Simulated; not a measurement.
# A point defect in Si: Ga on a Si site, part 3 of 3

A defect calculation: Ga on a Si site in Si, supercell of 32 sites.

DFT PBE, scalar-relativistic, plane waves, PAW.

## 8. Relaxing the defect

input.yaml reads:

```yaml
crystal:
  lattice:
    - [5.4700937624, -5.4700937624, 5.4700937624]
    - [-5.4700937624, 5.4700937624, 5.4700937624]
    - [-5.4700937624, -5.4700937624, -5.4700937624]
  atoms:
    - { symbol: Ga, position: [0.25, 0.0, 0.0], spin: 0.2 }
    - { symbol: Si, position: [0.5, 0.0, 0.75] }
    - { symbol: Si, position: [0.75, 0.0, 0.5] }
    - { symbol: Si, position: [0.0, 0.25, 0.0] }
    - { symbol: Si, position: [0.25, 0.25, 0.75] }
    - { symbol: Si, position: [0.0, 0.0, 0.25] }
    - { symbol: Si, position: [0.75, 0.5, 0.0] }
    - { symbol: Si, position: [0.5, 0.25, 0.5] }
    - { symbol: Si, position: [0.75, 0.25, 0.25] }
    - { symbol: Si, position: [0.0, 0.5, 0.75] }
    - { symbol: Si, position: [0.5, 0.75, 0.0] }
    - { symbol: Si, position: [0.25, 0.5, 0.5] }
    - { symbol: Si, position: [0.75, 0.75, 0.75] }
    - { symbol: Si, position: [0.5, 0.5, 0.25] }
    - { symbol: Si, position: [0.0, 0.75, 0.5] }
    - { symbol: Si, position: [0.25, 0.75, 0.25] }
    - { symbol: Si, position: [0.25, 0.0, 0.25], spin: 0.2 }
    - { symbol: Si, position: [0.5, 0.0, 0.0], spin: 0.2 }
    - { symbol: Si, position: [0.75, 0.0, 0.75] }
    - { symbol: Si, position: [0.0, 0.25, 0.25] }
    - { symbol: Si, position: [0.25, 0.25, 0.0], spin: 0.2 }
    - { symbol: Si, position: [0.0, 0.0, 0.5] }
    - { symbol: Si, position: [0.75, 0.5, 0.25] }
    - { symbol: Si, position: [0.5, 0.25, 0.75] }
    - { symbol: Si, position: [0.75, 0.25, 0.5] }
    - { symbol: Si, position: [0.0, 0.5, 0.0] }
    - { symbol: Si, position: [0.5, 0.75, 0.25] }
    - { symbol: Si, position: [0.25, 0.5, 0.75] }
    - { symbol: Si, position: [0.75, 0.75, 0.0] }
    - { symbol: Si, position: [0.5, 0.5, 0.5] }
    - { symbol: Si, position: [0.0, 0.75, 0.75], spin: 0.2 }
    - { symbol: Si, position: [0.25, 0.75, 0.5] }
  host:
    lattice:
      - [0.0, 2.7350468812, 2.7350468812]
      - [2.7350468812, 0.0, 2.7350468812]
      - [2.7350468812, 2.7350468812, 0.0]
    atoms:
      - { symbol: Si, position: [0.75, 0.75, 0.75] }
      - { symbol: Si, position: [0.5, 0.5, 0.5] }
basis:
  ecutwfc: 420
  xc_grid: 2
kpoints:
  mp_grid: { grid: [2, 2, 2], shift: [0.5, 0.5, 0.5] }
hamiltonian:
  xc: pbe
scf:
  occupations: { method: gaussian, width: 0.01 }
output:
  forces: true
  stress: false
  eigenvalues: true
  populations: true
  charged_corrections:
    defect_position: [0.25, 0.0, 0.0]
    epsilon: [[12.9823, 0.0, 0.0], [0.0, 12.9823, 0.0], [0.0, 0.0, 12.9823]]
  write_density: true
  write_potential: true
  elf: true
  volumetric_format: npy
magnetization:
  spin_polarized: true
relax:
  adjacent_minimum: "off"
  f_tol: 0.025
  max_steps: 1
```

On the command line:

```console
> dft run input.yaml --threads 4 --pin off --max-ram 8192MiB --backend cpu --events-out ev --progress --plain --runs-dir out
```

Output:

```text
Warning: RAYON_NUM_THREADS=4 ignored (pool sized by the plan → 4); use --threads N
Engine: dft, x86_64-unknown-linux-gnu
Pseudopotentials: kind: paw
Pseudopotential: Ga, paw, valence charge 13, recommended cutoff 420 eV (normal), Ga.paw
Pseudopotential: Si, paw, valence charge 4, recommended cutoff 420 eV (normal), Si.paw
Functional definition: PBE
  parameter kappa = 0.804
  parameter beta = 0.06672455060314922
  exchange = pbe_x(kappa = kappa, mu = beta*pi^2/3)
  correlation = pbe_c(beta = beta)
Crystal: 32 atoms, lattice volume = 654.703 Å³
Basis set: ecut = 420 eV, 12839 PW (Γ), exchange–correlation on 128×128×128 points (8 copies of the dense FFT grid, shifted against one another)
Bands: 101, of which v1, the nominal top of the filled ones, is band 69 counted from 1 (68 counted from 0)
Symmetry: 24 space group operations
Space group: I-43m (ITA 217), of the structure as read, at distance tolerance 8.7e-5 Å
Magnetic group: BNS 217.78 (UNI 1580), of the structure as read, at distance tolerance 8.7e-5 Å
k-points: 2 of 8 (time reversal used)
Non-local potential: Ga, projectors of the file, l = 0: 2, l = 1: 2, l = 2: 3, l = 3: 1
Non-local potential: Si, projectors of the file, l = 0: 2, l = 1: 2, l = 2: 2
PAW form: soft (Blöchl's): semilocal exchange-correlation on the pseudo side does not see the compensation charge
PAW one-centre angular grid: Ga, 590 points (default); XC on 64 Gauss nodes
PAW one-centre angular grid: Si, 110 points (default); XC on 64 Gauss nodes
Initial density: superposition of atomic densities (chi_scale 0.1, normalization cell)
Starting moments: Σ|m| = 1 μB on 5 of 32 sites
Initial wavefunctions: pseudopotential atomic-orbital guess
Functional: x = pbe(κ = 0.804, μ = 0.2195149727645171), c = pbe(β = 0.06672455060314922)
SCF iter   1: F=—  HF=-23494.392715 eV  |F-HF|=—  |Δ(HF+E_count)|=         —  Δρ=2.25e-2 (↑2.25e-2 ↓2.21e-2)  dr2=1.15e1  dr2_m=8.33e-2  M=0.500 μB ∫|m|=0.513 μB  β_m=0.30  ethr=3.10e-3  ⟨swp⟩=6.8  Hψ=1960  notcnv=0  defer=37
preconditioner: auto → Resta (q_TF=auto, 2.102 Å⁻¹)  ε∞=4.9  [insulator: Δε(μ)=0.070 eV  Ē_g=8.580 eV  σ=0.010 eV  W_gap=0.67  n_scr=86 (ndim 8)  ℏωp=17.0 eV  f_vac=0.000  D(μ)=38.57/eV (n_scr^D=380)  ε∞_Penn≈4.9]
spin=Collinear: Resta preconditioning applied to the charge; magnetization (m = ρ↑ − ρ↓) channel mixes plain (no charge-response kernel on spin).
SCF iter   2: F=—  HF=-23493.312721 eV  |F-HF|=—  |Δ(HF+E_count)|=    1.08e0  Δρ=1.67e-2 (↑1.67e-2 ↓1.66e-2)  dr2=6.58e0  dr2_m=4.24e-2  M=0.500 μB ∫|m|=0.511 μB  β_m=0.30  ethr=3.10e-3  ⟨swp⟩=1.0  Hψ=468  notcnv=0  defer=44
SCF iter   3: F=—  HF=-23491.905641 eV  |F-HF|=—  |Δ(HF+E_count)|=    1.41e0  Δρ=3.02e-3 (↑2.33e-3 ↓3.02e-3)  dr2=8.02e-2  dr2_m=2.14e-2  M=0.500 μB ∫|m|=0.509 μB  β_m=0.30  ethr=3.10e-3  ⟨swp⟩=2.8  Hψ=576  notcnv=0  defer=44
SCF iter   4: F=—  HF=-23491.923782 eV  |F-HF|=—  |Δ(HF+E_count)|=   1.81e-2  Δρ=2.00e-3 (↑1.80e-3 ↓2.00e-3)  dr2=4.21e-2  dr2_m=1.09e-2  M=0.500 μB ∫|m|=0.508 μB  β_m=0.30  ethr=5.85e-5  ⟨swp⟩=2.0  Hψ=624  notcnv=0  defer=92
SCF iter   5: F=—  HF=-23491.967966 eV  |F-HF|=—  |Δ(HF+E_count)|=   4.42e-2  Δρ=1.13e-3 (↑1.13e-3 ↓9.74e-4)  dr2=5.03e-3  dr2_m=5.53e-3  M=0.500 μB ∫|m|=0.508 μB  β_m=0.30  ethr=3.08e-5  ⟨swp⟩=3.0  Hψ=653  notcnv=0  defer=92
SCF iter   6: F=—  HF=-23491.975125 eV  |F-HF|=—  |Δ(HF+E_count)|=   7.16e-3  Δρ=7.45e-4 (↑6.64e-4 ↓7.45e-4)  dr2=7.99e-4  dr2_m=2.83e-3  M=0.500 μB ∫|m|=0.507 μB  β_m=0.30  ethr=3.68e-6  ⟨swp⟩=2.0  Hψ=624  notcnv=0  defer=92
SCF iter   7: F=—  HF=-23491.975915 eV  |F-HF|=—  |Δ(HF+E_count)|=   7.90e-4  Δρ=4.99e-4 (↑4.99e-4 ↓4.93e-4)  dr2=5.39e-5  dr2_m=1.46e-3  M=0.500 μB ∫|m|=0.507 μB  β_m=0.30  ethr=5.84e-7  ⟨swp⟩=2.0  Hψ=614  notcnv=0  defer=92
Mixer restart at iter 7: flushing history
spin-set hold released at iteration 7 (site moments contracting): the magnetisation degrees of freedom join the quasi-Newton model from the next iteration; the mixer history was flushed
SCF iter   8: F=—  HF=-23491.976360 eV  |F-HF|=—  |Δ(HF+E_count)|=   4.45e-4  Δρ=3.68e-4 (↑3.68e-4 ↓3.45e-4)  dr2=2.96e-5  dr2_m=7.52e-4  M=0.500 μB ∫|m|=0.507 μB  β_m=0.65  ethr=3.93e-8  ⟨swp⟩=2.0  Hψ=677  notcnv=0  defer=92
SCF iter   9: F=—  HF=-23491.976760 eV  |F-HF|=—  |Δ(HF+E_count)|=   4.00e-4  Δρ=3.37e-5 (↑3.00e-5 ↓3.37e-5)  dr2=7.76e-6  dr2_m=3.72e-6  M=0.500 μB ∫|m|=0.508 μB  β_m=0.57  ethr=2.16e-8  ⟨swp⟩=3.0  Hψ=788  notcnv=0  defer=92
SCF iter  10: F=—  HF=-23491.976693 eV  |F-HF|=—  |Δ(HF+E_count)|=   6.63e-5  Δρ=1.79e-5 (↑1.79e-5 ↓1.79e-5)  dr2=1.25e-7  dr2_m=1.88e-6  M=0.500 μB ∫|m|=0.508 μB  β_m=0.78  ethr=5.66e-9  ⟨swp⟩=2.0  Hψ=580  notcnv=0  defer=92
SCF iter  11: F=—  HF=-23491.976699 eV  |F-HF|=—  |Δ(HF+E_count)|=   6.01e-6  Δρ=6.07e-6 (↑6.07e-6 ↓5.81e-6)  dr2=1.56e-8  dr2_m=2.08e-7  M=0.500 μB ∫|m|=0.508 μB  β_m=0.89  ethr=7.30e-11  ⟨swp⟩=20.2  Hψ=3917  notcnv=0
SCF iter  12: F=—  HF=-23491.976700 eV  |F-HF|=—  |Δ(HF+E_count)|=   7.60e-7  Δρ=5.70e-7 (↑5.52e-7 ↓5.70e-7)  dr2=1.25e-9  dr2_m=1.80e-9  M=0.500 μB ∫|m|=0.508 μB  β_m=0.95  ethr=1.14e-11  ⟨swp⟩=9.0  Hψ=2330  notcnv=0
SCF iter  13: F=-23491.976700 eV  HF=-23491.976700 eV  |F-HF|=2.00e-10  |Δ(HF+E_count)|=   6.71e-9  Δρ=1.11e-7 (↑9.87e-8 ↓1.11e-7)  dr2=3.33e-10  dr2_m=4.79e-11  M=0.500 μB ∫|m|=0.508 μB  ethr=1.00e-12  ⟨swp⟩=7.2  Hψ=1891  notcnv=0
SCF 1 converged in 13 iterations: F = -23491.976700 eV  dr2 = 3.33e-10
relax step   1: F+E_penalty+E_count = -23491.97670023 eV  Δ(F+E_penalty+E_count) = +0.000e0 eV  max|allowed force component| = 3.024e-1 eV/Å  Δτ_max = 0.0000 Å  (13 SCF iters, accepted)
Step failed. What follows is not a result of the run: it is the report of the last solve that finished, which converged after 13 SCF iterations.
Magnetization: 0.5000 μB (68.7500 up, 68.2500 down)
Absolute magnetization: 0.5086 μB (∫|ρ↑−ρ↓|, with the PAW one-centre terms)
Spin contamination: 0.0002 ħ² per cell (⟨S²⟩ above its minimum at these occupations)
Per-site moments (μB) at R_I (Å): [(0.023479632083845476, 0.9770557828599974), (0.006241875457476681, 0.9770557828599971), (0.004095245619213089, 0.9770557828599971), (0.006241875457476665, 0.9770557828599974), (0.0062418754574766686, 0.9770557828599974), (0.00624187545747667, 0.9770557828599974), (0.004095245619213098, 0.9770557828599971), (0.006241875457476634, 0.9770557828599973), (0.006241875457476631, 0.9770557828599973), (0.006241875457476589, 0.9770557828599971), (0.006241875457476657, 0.9770557828599971), (0.004095245619213093, 0.9770557828599973), (0.0062418754574766235, 0.9770557828599973), (0.0062418754574766104, 0.9770557828599973), (0.006241875457476666, 0.9770557828599971), (0.006241875457476648, 0.9770557828599973), (0.01969127572801848, 0.9770557828599973), (0.019691275728018456, 0.9770557828599971), (0.004931245399834715, 0.9770557828599971), (0.004931245399834713, 0.9770557828599973), (0.01969127572801839, 0.9770557828599974), (0.004931245399834706, 0.9770557828599971), (0.004931245399834774, 0.9770557828599973), (0.004931245399834705, 0.9770557828599973), (0.004931245399834659, 0.9770557828599973), (0.004931245399834728, 0.9770557828599971), (0.0049312453998346835, 0.9770557828599973), (0.0049312453998347685, 0.9770557828599973), (0.004931245399834745, 0.9770557828599971), (0.0049312453998347225, 0.9770557828599973), (0.019691275728018393, 0.9770557828599971), (0.004931245399834687, 0.9770557828599973)]
Free energy (F): -23491.976700 eV
Harris-Foulkes:  -23491.976700 eV  (|F-HF|=2.00e-10)
Internal energy: -23491.974772 eV  (E = F + TS)
E sigma→0 (E₀):  -23491.975736 eV
Entropy (-TS):   -0.001928 eV (-0.060 meV/atom)
Fermi energy:    5.600929 eV
--- Per-component energies (eV) ---
  E_band       = 55.278791
  E_kinetic    = 1358.501957
  E_local      = -3622.273575  (includes V_loc(G=0)·N_el)
  E_nonlocal   = 1225.073703
  E_hartree    = 1539.206898
  E_xc         = -1776.794118
  E_vxc        = -1502.791661  (∫ρ·V_xc dr)
  E_paw        = -17881.024465  (= ΣΔE_a)
  E_vpaw       = -481.645739  (= ΣTr[D̂ρ^β])
  E_aug_tail   = 0.000037  (compensation charges beyond the density's cutoff)
  E_ewald      = -4334.665209
  E_smearing   = -0.001928  (= −TS)
  E_closure    = 0.000000  (closes the sum)
  Σ components = -23491.976700   (vs F -23491.976700, Δ=0.00e0)
--- Forces (eV/Å), atoms counted from 1 ---
  atom   1  Ga     0.00000000    -0.00000000    -0.00000000
  atom   2  Si     0.00493735    -0.03161434     0.00493735
  atom   3  Si    -0.00000000    -0.00000000    -0.00000000
  atom   4  Si    -0.00493735     0.00493735     0.03161434
  atom   5  Si    -0.03161434     0.00493735     0.00493735
  atom   6  Si    -0.00493735    -0.03161434    -0.00493735
  atom   7  Si    -0.00000000    -0.00000000     0.00000000
  atom   8  Si    -0.00493735    -0.00493735    -0.03161434
  atom   9  Si     0.03161434    -0.00493735     0.00493735
  atom  10  Si     0.00493735     0.03161434    -0.00493735
  atom  11  Si     0.00493735    -0.00493735     0.03161434
  atom  12  Si    -0.00000000     0.00000000     0.00000000
  atom  13  Si     0.03161434     0.00493735    -0.00493735
  atom  14  Si    -0.00493735     0.03161434     0.00493735
  atom  15  Si     0.00493735     0.00493735    -0.03161434
  atom  16  Si    -0.03161434    -0.00493735    -0.00493735
  atom  17  Si    -0.30241082    -0.30241082    -0.30241082
  atom  18  Si     0.30241082    -0.30241082     0.30241082
  atom  19  Si     0.04283167     0.01066493     0.04283167
  atom  20  Si    -0.01066493    -0.04283167     0.04283167
  atom  21  Si    -0.30241082     0.30241082     0.30241082
  atom  22  Si    -0.04283167     0.01066493    -0.04283167
  atom  23  Si     0.04283167     0.04283167     0.01066493
  atom  24  Si    -0.04283167    -0.04283167     0.01066493
  atom  25  Si     0.04283167    -0.01066493    -0.04283167
  atom  26  Si    -0.04283167     0.04283167    -0.01066493
  atom  27  Si    -0.04283167    -0.01066493     0.04283167
  atom  28  Si     0.01066493     0.04283167     0.04283167
  atom  29  Si     0.04283167    -0.04283167    -0.01066493
  atom  30  Si    -0.01066493     0.04283167    -0.04283167
  atom  31  Si     0.30241082     0.30241082    -0.30241082
  atom  32  Si     0.01066493    -0.04283167    -0.04283167
  max |Σ_I F_I| component: 6.07e-17 eV/Å
--- Band table (eV) ---
[... 4 lines left out ...]
End of that report.
Error: geometry relaxation did not converge after 1 steps: max|allowed force component| = 3.02e-1 eV/Å (threshold 2.5e-2). Raise `relax.max_steps` over both its present limit and 1, loosen `relax.f_tol`, or start from a geometry closer to equilibrium. Where this run's directory can be resumed (`checkpoint.write`), a resume goes on for up to `relax.max_steps` more
```

It took 25 s on 4 threads of Intel Xeon at 2.70GHz, shared host; peak memory 1.6 GiB.

The run ended unconverged after 1 steps.

## 9. Results

What follows sums up all 3 parts. Changes of volume or cell count from the first structure of part 1.

```
                   quantity                                                                      value
relaxed cell (conventional)  a = 5.470 Å, b = 5.470 Å, c = 5.470 Å, α = 90.00°, β = 90.00°, γ = 90.00°
       space group (0.01 Å)                                                            Fd-3m (No. 227)
                     volume                                                              20.46 Å³/atom
                   charge 0                                                              not converged
```

In words: The relaxed volume is 1.5 % larger than at the start. The neutral defect did not converge, so no formation energy follows.
